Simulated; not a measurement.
# TiAl (101): what the settings of a slab run do

How much do vacuum, thickness, mesh, cutoff and the like matter for a slab of TiAl (101)? Settings are changed run by run, sound or not.

Computed with an electronic-structure code (DFT r2SCAN, scalar-relativistic, plane waves, PAW, unless a step's input says otherwise).

2 further runs of the same task are left out: 1 that didn't finish, 1 set aside as unsound or not needed.

### 1 The system as given

The structure is monoclinic, space group P2/m (No. 10). The conventional cell has a = 4.942 Å, b = 2.811 Å, c = 24.247 Å, α = 90.00°, β = 90.00°, γ = 90.00°. Around Ti (site symmetry m) lie 3 Ti at 2.81 Å and 6 Al at 2.84 Å. Al (site symmetry m) has 3 Al at 2.81 Å and 6 Ti at 2.84 Å as nearest neighbours. Ti (site symmetry m) is surrounded by 4 Ti at 2.81 Å and 8 Al at 2.84 Å. Around Al (site symmetry m) lie 4 Al at 2.81 Å and 8 Ti at 2.84 Å. Ti (site symmetry 2/m) is surrounded by 4 Ti at 2.81 Å and 8 Al at 2.84 Å. Al (site symmetry 2/m) is surrounded by 4 Al at 2.81 Å and 8 Ti at 2.84 Å.

Coordinates:

```
CELL_PARAMETERS angstrom
2.81056 0.00000 0.00000
0.00000 4.94201 0.00000
0.00000 0.00000 24.24719
ATOMIC_POSITIONS crystal
Ti 0.00000 0.32343 0.30931
Al 0.50000 0.82343 0.30931
Ti 0.00000 0.64686 0.40466
Al 0.50000 0.14686 0.40466
Ti 0.00000 0.97029 0.50000
Al 0.50000 0.47029 0.50000
Ti 0.00000 0.29372 0.59534
Al 0.50000 0.79372 0.59534
Ti 0.00000 0.61714 0.69069
Al 0.50000 0.11714 0.69069
```

It is a (101) slab, 9.2 Å thick as cut, with 15 Å of vacuum; its outer planes are TiAl (top) and TiAl (bottom), with the atoms at the bulk's places. The base run, made before with the input below, converged in 9 cycles: energy -15225.1432 eV, largest force 0.375 eV/Å, work function 4.27 eV.

input.yaml reads:

```yaml
crystal:
  lattice:
    - [2.810562101, 0.0, 0.0]
    - [0.0, 4.9420127935, 0.0]
    - [0.0, 0.0, 24.2471934301]
  atoms:
    - { symbol: Ti, position: [0.0, 0.3234287638, 0.3093141489] }
    - { symbol: Al, position: [0.5, 0.8234287638, 0.3093141489] }
    - { symbol: Ti, position: [0.0, 0.6468575275, 0.4046570745] }
    - { symbol: Al, position: [0.5, 0.1468575275, 0.4046570745] }
    - { symbol: Ti, position: [0.0, 0.9702862913, 0.5] }
    - { symbol: Al, position: [0.5, 0.4702862913, 0.5] }
    - { symbol: Ti, position: [0.0, 0.2937150551, 0.5953429255] }
    - { symbol: Al, position: [0.5, 0.7937150551, 0.5953429255] }
    - { symbol: Ti, position: [0.0, 0.6171438188, 0.6906858511] }
    - { symbol: Al, position: [0.5, 0.1171438188, 0.6906858511] }
basis:
  ecutwfc: 500
kpoints:
  mp_grid: { grid: [12, 7, 1] }
hamiltonian:
  xc: r2scan
scf:
  occupations: { method: gaussian, width: 0.1 }
output:
  forces: true
  stress: true
  eigenvalues: true
  write_density: true
  write_potential: true
  elf: true
  volumetric_format: npy
efield:
  axis: 3
  dipole_correction: true
  ramp_width: 0.04
```

### 2 Changed: total charge -1

The cell repeats along c, and a dipole correction in the vacuum removes the field between the copies.

input.yaml, as its differences from that of step 1:

```diff
@@ -16,2 +16,3 @@
     - { symbol: Al, position: [0.5, 0.1171438188, 0.6906858511] }
+total_charge: -1
 basis:
@@ -24,2 +25,3 @@
   occupations: { method: gaussian, width: 0.1 }
+  max_iter: 80
 output:
@@ -28,6 +30,2 @@
   eigenvalues: true
-  write_density: true
-  write_potential: true
-  elf: true
-  volumetric_format: npy
 efield:
```

On the command line:

```sh
> dft run input.yaml --threads 1 --pin off --max-ram 2560MiB --backend cpu --events-out ev --progress --plain --runs-dir out
```

The program printed:

```text
Error: efield: with total_charge ≠ 0 without external_charges — the saw-weighted dipole of a charged cell depends on the ramp position (the isolated-slab reference a dipole correction restores does not exist for a charged slab), so the field energy is ill-defined under the jellium convention; neutralise the cell or drop the efield: block, which crystal.periodic lets a charged slab do
```

Run time: 0.03 s. Hardware: 1 thread of Intel Xeon Platinum 8259CL at 2.50GHz (Skylake/Cascade Lake), shared host; peak memory 0.044 GiB.

The input was turned down before any cycle.

### 3 Try: occupations gaussian 1.5 eV

input.yaml, as its differences from that of step 2:

```diff
@@ -16,3 +16,2 @@
     - { symbol: Al, position: [0.5, 0.1171438188, 0.6906858511] }
-total_charge: -1
 basis:
@@ -24,4 +23,3 @@
 scf:
-  occupations: { method: gaussian, width: 0.1 }
-  max_iter: 80
+  occupations: { method: gaussian, width: 1.5 }
 output:
```

On the command line:

```sh
> dft run input.yaml --threads 1 --pin off --max-ram 2560MiB --backend cpu --events-out ev --progress --plain --runs-dir out
```

The program printed (excerpt; [...] marks lines left out):

```text
[...]
SCF converged after 8 iterations
Free energy (F): -15230.269897 eV
[...]
E sigma→0 (E₀):  -15225.304359 eV
Entropy (-TS):   -9.931078 eV (-993.108 meV/atom)
Fermi energy:    3.151399 eV
Dipole field:    D = -0.000003 V/Å  (p = -0.000005 e·Å, saw-weighted, corrected)
Work function:   Φ+ = 4.4234 eV   Φ− = 4.4234 eV
Levels:          The Fermi level and band energies are counted from a zero that moves with the ramp; work functions are not
[...]
--- Forces (eV/Å), atoms counted from 1 ---
  atom   1  Ti     0.00000000    -0.09731126     0.08714919
  atom   2  Al     0.00000000     0.11799364    -0.31354085
  atom   3  Ti     0.00000000    -0.08891659     0.02321863
  atom   4  Al     0.00000000     0.02403275    -0.13278313
  atom   5  Ti     0.00000000    -0.00001043    -0.00000058
  atom   6  Al     0.00000000     0.00000512    -0.00000321
  atom   7  Ti     0.00000000     0.08891583    -0.02321239
  atom   8  Al     0.00000000    -0.02403689     0.13278602
[...]
--- Stress (GPa, compression-positive) ---
        1.227571       0.000000       0.000000
        0.000000       0.416290       0.051608
        0.000000       0.051608       1.236835
  P = ⅓ Tr σ = 0.9602 GPa (9.602 kbar)
--- Band table (eV; the first three rows and the last of 28) ---
[...]
```

Run time: 1.8 min. Hardware: 1 thread of Intel Xeon Platinum 8259CL at 2.50GHz (Skylake/Cascade Lake), shared host; peak memory 1.4 GiB.

From the log: work function 4.42 eV.

### 4 Changed: n_extra_bands = 0

input.yaml, as its differences from that of step 3:

```diff
@@ -23,3 +23,4 @@
 scf:
-  occupations: { method: gaussian, width: 1.5 }
+  occupations: { method: gaussian, width: 0.1 }
+  n_extra_bands: 0
 output:
```

On the command line:

```sh
> dft run input.yaml --threads 1 --pin off --max-ram 2560MiB --backend cpu --events-out ev --progress --plain --runs-dir out
```

The program printed:

```text
Error: inconsistent input (scf.n_extra_bands, scf.occupations.method): n_bands = 38 leaves no empty band above the 38 bands per channel that the deck's 75 electrons occupy, and the occupations search for the Fermi level (a smearing at a finite width, or tetrahedra): a level found among occupied bands alone can fill a metal as an insulator; raise scf.n_extra_bands until at least 39 bands are solved (omitted, it auto-derives to 48) (see scf.n_extra_bands in the input reference)
```

It took 0.23 s on 1 thread of Intel Xeon Platinum 8259CL at 2.50GHz (Skylake/Cascade Lake), shared host; peak memory 0.097 GiB.

The input was turned down before any cycle.

### 5 Try: occupations gaussian 0.5 eV

input.yaml, as its differences from that of step 4:

```diff
@@ -23,4 +23,3 @@
 scf:
-  occupations: { method: gaussian, width: 0.1 }
-  n_extra_bands: 0
+  occupations: { method: gaussian, width: 0.5 }
 output:
```

On the command line:

```sh
> dft run input.yaml --threads 1 --pin off --max-ram 2560MiB --backend cpu --events-out ev --progress --plain --runs-dir out
```

The program printed (excerpt; [...] marks lines left out):

```text
Warning: RAYON_NUM_THREADS=1 ignored (pool sized by the plan → 1); use --threads N
band count auto-derived: 50 (N_el = 75.0; filled up to band 38; 48 by the electrons, moments and atoms)
[...]
Pseudopotentials: kind: paw
Pseudopotential: Ti, paw, valence charge 12, recommended cutoff 500 eV (meta_gga), Ti.paw
Pseudopotential: Al, paw, valence charge 3, recommended cutoff 500 eV (meta_gga), Al.paw
Functional definition: r2SCAN
[...]
Crystal: 10 atoms, lattice volume = 336.789 Å³
Basis set: ecut = 500 eV, 8501 PW (Γ), exchange–correlation on 96×160×720 points (64 copies of the dense FFT grid, shifted against one another)
Bands: 50, of which v1, the nominal top of the filled ones, is band 38 counted from 1 (37 counted from 0)
Symmetry: 2 space group operations
k-points: 28 of 84 (time reversal used)
[...]
Fermi energy:    3.163356 eV
Dipole field:    D = 0.000004 V/Å  (p = 0.000007 e·Å, saw-weighted, corrected)
Work function:   Φ+ = 4.2958 eV   Φ− = 4.2959 eV
Levels:          The Fermi level and band energies are counted from a zero that moves with the ramp; work functions are not
[...]
--- Forces (eV/Å), atoms counted from 1 ---
  atom   1  Ti     0.00000000    -0.04647278     0.39891499
  atom   2  Al     0.00000000     0.13194298    -0.28282433
  atom   3  Ti     0.00000000    -0.10042106     0.04645182
  atom   4  Al     0.00000000     0.01147856    -0.18552231
  atom   5  Ti     0.00000000    -0.00000039     0.00000291
  atom   6  Al     0.00000000    -0.00000015     0.00000438
  atom   7  Ti     0.00000000     0.10041800    -0.04645776
  atom   8  Al     0.00000000    -0.01148095     0.18551503
[...]
--- Stress (GPa, compression-positive) ---
       -0.692332       0.000000       0.000000
        0.000000      -1.435565      -0.180545
        0.000000      -0.180544      -0.205012
  P = ⅓ Tr σ = -0.7776 GPa (-7.776 kbar)
--- Band table (eV; the first three rows and the last of 28) ---
[...]
```

Wall time 89 s (1 thread of Intel Xeon Platinum 8259CL at 2.50GHz (Skylake/Cascade Lake), shared host); peak memory 1.4 GiB.

Read from this run: work function 4.30 eV.

### 6 Setting: occupations fermi-dirac 0.025 eV

input.yaml, as its differences from that of step 5:

```diff
@@ -23,3 +23,3 @@
 scf:
-  occupations: { method: gaussian, width: 0.5 }
+  occupations: { method: fermi_dirac, width: 0.025 }
 output:
```

On the command line:

```sh
> dft run input.yaml --threads 1 --pin off --max-ram 2560MiB --backend cpu --events-out ev --progress --plain --runs-dir out
```

The program printed (excerpt; [...] marks lines left out):

```text
Warning: RAYON_NUM_THREADS=1 ignored (pool sized by the plan → 1); use --threads N
[...]
[... 4 set-up lines as earlier in the session ...]
[...]
Crystal: 10 atoms, lattice volume = 336.789 Å³
Basis set: ecut = 500 eV, 8501 PW (Γ), exchange–correlation on 96×160×720 points (64 copies of the dense FFT grid, shifted against one another)
Bands: 48, of which v1, the nominal top of the filled ones, is band 38 counted from 1 (37 counted from 0)
[... 1 set-up line as earlier in the session ...]
k-points: 28 of 84 (time reversal used)
[...]
Fermi energy:    3.166441 eV
Dipole field:    D = 0.000018 V/Å  (p = 0.000034 e·Å, saw-weighted, corrected)
Work function:   Φ+ = 4.2696 eV   Φ− = 4.2701 eV
Levels:          The Fermi level and band energies are counted from a zero that moves with the ramp; work functions are not
[...]
--- Forces (eV/Å), atoms counted from 1 ---
  atom   1  Ti     0.00000000    -0.02963679     0.37395224
  atom   2  Al     0.00000000     0.11134827    -0.20141536
  atom   3  Ti     0.00000000    -0.04090130     0.05242781
  atom   4  Al     0.00000000    -0.00130378    -0.19837048
  atom   5  Ti     0.00000000    -0.00003422    -0.00004629
  atom   6  Al     0.00000000     0.00003748    -0.00005535
  atom   7  Ti     0.00000000     0.04091179    -0.05238590
  atom   8  Al     0.00000000     0.00127236     0.19840646
[...]
--- Stress (GPa, compression-positive) ---
       -0.642093       0.000000       0.000000
        0.000000      -1.796831      -0.266505
        0.000000      -0.266505      -0.437932
  P = ⅓ Tr σ = -0.9590 GPa (-9.590 kbar)
--- Band table (eV; the first three rows and the last of 28) ---
[...]
```

Wall time 93 s (1 thread of Intel Xeon Platinum 8259CL at 2.50GHz (Skylake/Cascade Lake), shared host); peak memory 1.3 GiB.

From the log: work function 4.27 eV.

[end of part 1 of 2]
